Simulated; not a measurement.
# Sb: response to strain

Sb is deformed so: zz strain of -3 %. What stress and forces result, by LAPW, PAW and all-electron datasets made for the crystal?

Computed with an electronic-structure code (DFT PBE, scalar-relativistic, unless a step's input says otherwise).

## 1. Starting point

Symmetry: Pm-3m, No. 221, cubic system. The conventional cell has a = 3.160 Å, b = 3.160 Å, c = 3.160 Å, α = 90.00°, β = 90.00°, γ = 90.00°. Around Sb (site symmetry m-3m) lie 6 Sb at 3.16 Å.

As a file:

```xyz
1
Lattice="3.1600 0.0000 0.0000 0.0000 3.1600 0.0000 0.0000 0.0000 3.1600" Properties=species:S:1:pos:R:3 pbc="T T T"
Sb    0.0000    0.0000    0.0000
```

## 2. After the deformation

Space group Pm-3m before, P4/mmm after.

## 3. Full-potential LAPW

Contents of input.yaml:

```yaml
crystal:
  lattice:
    - [3.16, 0.0, 0.0]
    - [0.0, 3.16, 0.0]
    - [0.0, 0.0, 3.0652]
  atoms:
    - { symbol: Sb, position: [0.0, 0.0, 0.0] }
kpoints:
  mp_grid: { grid: [13, 13, 13] }
  band_path:
    path:
      - [0.0, 0.0, 0.0]
      - [0.0, 0.5, 0.0]
      - [0.5, 0.5, 0.0]
      - [0.0, 0.0, 0.0]
      - [0.0, 0.0, 0.5]
      - [0.0, 0.5, 0.5]
      - [0.5, 0.5, 0.5]
      - [0.0, 0.0, 0.5]
      - [0.0, 0.5, 0.0]
    npoints: 5
scf:
  occupations: { method: fermi_dirac, width: 0.05 }
hamiltonian:
  xc: pbe
  pseudopotentials: { kind: all_electron, lapw: { basis_error: 0.001 } }
output:
  forces: true
  stress: true
  eigenvalues: true
```

On the command line:

```sh
dft run input.yaml --threads 1 --pin off --max-ram 3072MiB --backend cpu --events-out ev --progress --plain --runs-dir out
```

The program printed, shortened:

```text
LAPW: plane waves up to 7.245 Å⁻¹, error target 1.0e-3 eV per atom; small_component_spin mean_spin; Sb in spheres of 1.533 Å, 23 of its electrons in bands, Dirac shells []
[...]
Pseudopotentials: kind: all_electron
Pseudopotential: Sb, LAPW, valence charge 23, Koelling and Harmon's equation, gaussian nucleus
Functional definition: PBE
[...]
Crystal: 1 atoms, lattice volume = 30.608 Å³
Basis set: ecut = 199.98444080881796 eV, 195 PW (Γ), exchange–correlation at level 2
Bands: 16, of which v1, the nominal top of the filled ones, is band 12 counted from 1 (11 counted from 0)
Symmetry: 16 space group operations
Space group: P4/mmm (ITA 123), of the structure as read, at distance tolerance 3.1e-5 Å
k-points: 196 of 2197
[...]
SCF iter   1: F=—  HF=-176368.142566 eV  |F-HF|=—  |Δ(HF+E_count)|=         —  Δρ=8.97e-3  dr2=1.80e-2  ethr=7.75e-5  ⟨swp⟩=3.2  Hψ=21811  notcnv=0
[...]
SCF iter   6: F=-176368.145833 eV  HF=-176368.145833 eV  |F-HF|=5.24e-9  |Δ(HF+E_count)|=   1.10e-6  Δρ=2.58e-6  dr2=1.89e-9  ethr=1.43e-9  ⟨swp⟩=3.0  Hψ=9233  notcnv=0
[...]
NSCF: frozen V_eff on 41 k-points
SCF converged after 6 iterations
Free energy (F): -176368.145833 eV
[...]
E sigma→0 (E₀):  -176368.144205 eV
Entropy (-TS):   -0.003257 eV (-3.257 meV/atom)
Fermi energy:    12.239228 eV
[...]
--- Forces (eV/Å), atoms counted from 1 ---
  atom   1  Sb     0.00000000    -0.00000000     0.00000000
[...]
--- Stress (GPa, compression-positive) ---
       -2.508611       0.000000       0.000000
        0.000000      -2.508611       0.000000
        0.000000       0.000000       2.227745
  P = ⅓ Tr σ = -0.9298 GPa (-9.298 kbar)
--- Band table (eV; the first three rows and the last of 196) ---
  k-point 0: bands = ["-132.1019", "-85.0688", "-85.0684", "-85.0684", "-17.0017", "-16.9714", "-16.8279", "-16.8235", "-16.8235", "-0.0145", "15.1054", "15.1054", "15.9555", "19.0595", "19.2968", "20.5006"]
[...]
```

Run time: 14 s. Hardware: 1 thread of Intel Xeon Platinum 8259CL at 2.50GHz (Skylake/Cascade Lake), shared host; peak memory 0.39 GiB.

In short: pressure -0.93 GPa; no gap.

## 4. PAW on the default files

Contents of input.yaml:

```yaml
crystal:
  lattice:
    - [3.16, 0.0, 0.0]
    - [0.0, 3.16, 0.0]
    - [0.0, 0.0, 3.0652]
  atoms:
    - { symbol: Sb, position: [0.0, 0.0, 0.0] }
kpoints:
  mp_grid: { grid: [13, 13, 13] }
scf:
  occupations: { method: fermi_dirac, width: 0.05 }
hamiltonian:
  xc: pbe
  pseudopotentials: { kind: paw }
output:
  forces: true
  stress: true
  eigenvalues: true
  efg: { contact_densities: true }
```

On the command line:

```sh
dft run input.yaml --threads 1 --pin off --max-ram 3072MiB --backend cpu --events-out ev --progress --plain --runs-dir out
```

The program printed, shortened:

```text
Sb: output.efg is read without spin–orbit coupling, which moves field gradients at and beside such atoms by some per cent and up to a factor of two; PAW files take it under magnetization.noncollinear and magnetization.spin_orbit
[...]
Pseudopotentials: kind: paw
Pseudopotential: Sb, paw, valence charge 15, recommended cutoff 420 eV (normal)
[... 1 set-up line as earlier in the session ...]
[...]
Crystal: 1 atoms, lattice volume = 30.608 Å³
Basis set: ecut = 420 eV, 611 PW (Γ), exchange–correlation on 48×48×48 points (8 copies of the dense FFT grid, shifted against one another)
Bands: 12, of which v1, the nominal top of the filled ones, is band 8 counted from 1 (7 counted from 0)
[... 2 set-up lines as earlier in the session ...]
k-points: 196 of 2197
[...]
SCF converged after 6 iterations
Free energy (F): -6484.443243 eV
[...]
E sigma→0 (E₀):  -6484.441614 eV
Entropy (-TS):   -0.003259 eV (-3.259 meV/atom)
Fermi energy:    9.638035 eV
[...]
--- Forces (eV/Å), atoms counted from 1 ---
  atom   1  Sb    -0.00000000     0.00000000     0.00000000
[...]
--- Stress (GPa, compression-positive) ---
       -2.517659       0.000000       0.000000
        0.000000      -2.517659       0.000000
        0.000000       0.000000       2.217773
  P = ⅓ Tr σ = -0.9392 GPa (-9.392 kbar)
--- PAW observables at the nuclei: V_zz in 10²¹ V/m², potentials from the cell's mean, atoms counted from 1 ---
  atom   1  Sb V_zz =    -1.026732   η = 0.0000   by run symmetry: allowed
            electrostatic potential = -8409.454997 V   contact ρ = 1350125.037351 e/Å³
--- Band table (eV; the first three rows and the last of 196) ---
  k-point 0: bands = ["-19.5983", "-19.5676", "-19.4241", "-19.4200", "-19.4200", "-2.6165", "12.5059", "12.5059", "13.3564", "16.4531", "16.6891", "17.8893"]
[...]
```

Run time: 4.8 s. Hardware: 1 thread of Intel Xeon Platinum 8259CL at 2.50GHz (Skylake/Cascade Lake), shared host; peak memory 0.45 GiB.

Result: pressure -0.94 GPa; no gap; Vzz Sb -1.03 (η = 0.00) (10²¹ V/m²).

## 5. Datasets made for this crystal

Edit input.yaml of step 4 so:

```diff
@@ -13,3 +13,3 @@
   xc: pbe
-  pseudopotentials: { kind: paw }
+  pseudopotentials: { kind: all_electron, datasets: crystal }
 output:
```

On the command line:

```sh
dft run input.yaml --threads 1 --pin off --max-ram 3072MiB --backend cpu --events-out ev --progress --plain --runs-dir out
```

The program printed, shortened:

```text
[...]
Sb: output.efg is read without spin–orbit coupling, which moves field gradients at and beside such atoms by some per cent and up to a factor of two; PAW files take it under magnetization.noncollinear and magnetization.spin_orbit
[...]
[... 1 set-up line as earlier in the session ...]
Pseudopotential: Sb, paw, valence charge 15, recommended cutoff 140 eV (normal), Koelling and Harmon's equation, gaussian nucleus
[... 1 set-up line as earlier in the session ...]
[...]
Crystal: 1 atoms, lattice volume = 30.608 Å³
Basis set: ecut = 140 eV, 121 PW (Γ), exchange–correlation on 30×30×30 points (8 copies of the dense FFT grid, shifted against one another)
Bands: 7, of which v1, the nominal top of the filled ones, is band 3 counted from 1 (2 counted from 0)
[... 2 set-up lines as earlier in the session ...]
k-points: 196 of 2197
[...]
Fermi energy:    12.239281 eV
[...]
  The terms above E_closure are by the made datasets' own strengths, without shells solved beside the bands.
--- Forces (eV/Å), atoms counted from 1 ---
  atom   1  Sb    -0.00000000     0.00000000     0.00000000
[...]
--- Stress (GPa, compression-positive) ---
       -2.510882       0.000000       0.000000
        0.000000      -2.510882       0.000000
        0.000000       0.000000       2.225505
  P = ⅓ Tr σ = -0.9321 GPa (-9.321 kbar)
  It holds what live shells' own plane waves past their cutoff add
--- PAW observables at the nuclei: V_zz in 10²¹ V/m², potentials from the cell's mean, atoms counted from 1 ---
  atom   1  Sb V_zz =    -1.078826   η = 0.0000   by run symmetry: allowed
            electrostatic potential = -8409.424431 V   contact ρ = 1350010.063725 e/Å³
--- Band table (eV; the first three rows and the last of 196) ---
  k-point 0: bands = ["-0.0144", "15.1055", "15.1055", "15.9556", "19.0594"]
[...]
```

Run time: 6.8 s. Hardware: 1 thread of Intel Xeon Platinum 8259CL at 2.50GHz (Skylake/Cascade Lake), shared host; peak memory 0.41 GiB.

In short: pressure -0.93 GPa; no gap; Vzz Sb -1.08 (η = 0.00) (10²¹ V/m²).

## 6. Stress and forces compared

Stress (GPa, compression positive):

| method | xx | yy | zz | yz | xz | xy |
| --- | --- | --- | --- | --- | --- | --- |
| LAPW | -2.51 | -2.51 | 2.23 | 0.00 | 0.00 | 0.00 |
| PAW | -2.52 | -2.52 | 2.22 | 0.00 | 0.00 | 0.00 |
| crystal datasets | -2.51 | -2.51 | 2.23 | 0.00 | 0.00 | 0.00 |

| method | pressure (GPa) | Vzz Sb (10²¹ V/m²) | SCF cycles, all passes |
| --- | --- | --- | --- |
| LAPW | -0.93 | – | 6 |
| PAW | -0.94 | -1.03 | 6 |
| crystal datasets | -0.93 | -1.08 | 6 |

## 7. Results

| quantity | value |
| --- | --- |
| pressure | LAPW -0.93, PAW -0.94, crystal datasets -0.93 GPa |
| largest shear or deviatoric stress (LAPW) | 3.16 GPa |

The largest part of the stress beyond the pressure is 3.16 GPa in size, in the zz component. No run of the undeformed cell stands beside it, so the pressure holds what the given cell had before the change. PAW: stress within 0.01 GPa of LAPW. Crystal datasets: stress within 0.01 GPa of LAPW. Spin-orbit coupling is left out, though the cell holds Sb; in elements this heavy it can shift bands and gaps by tenths of an eV.
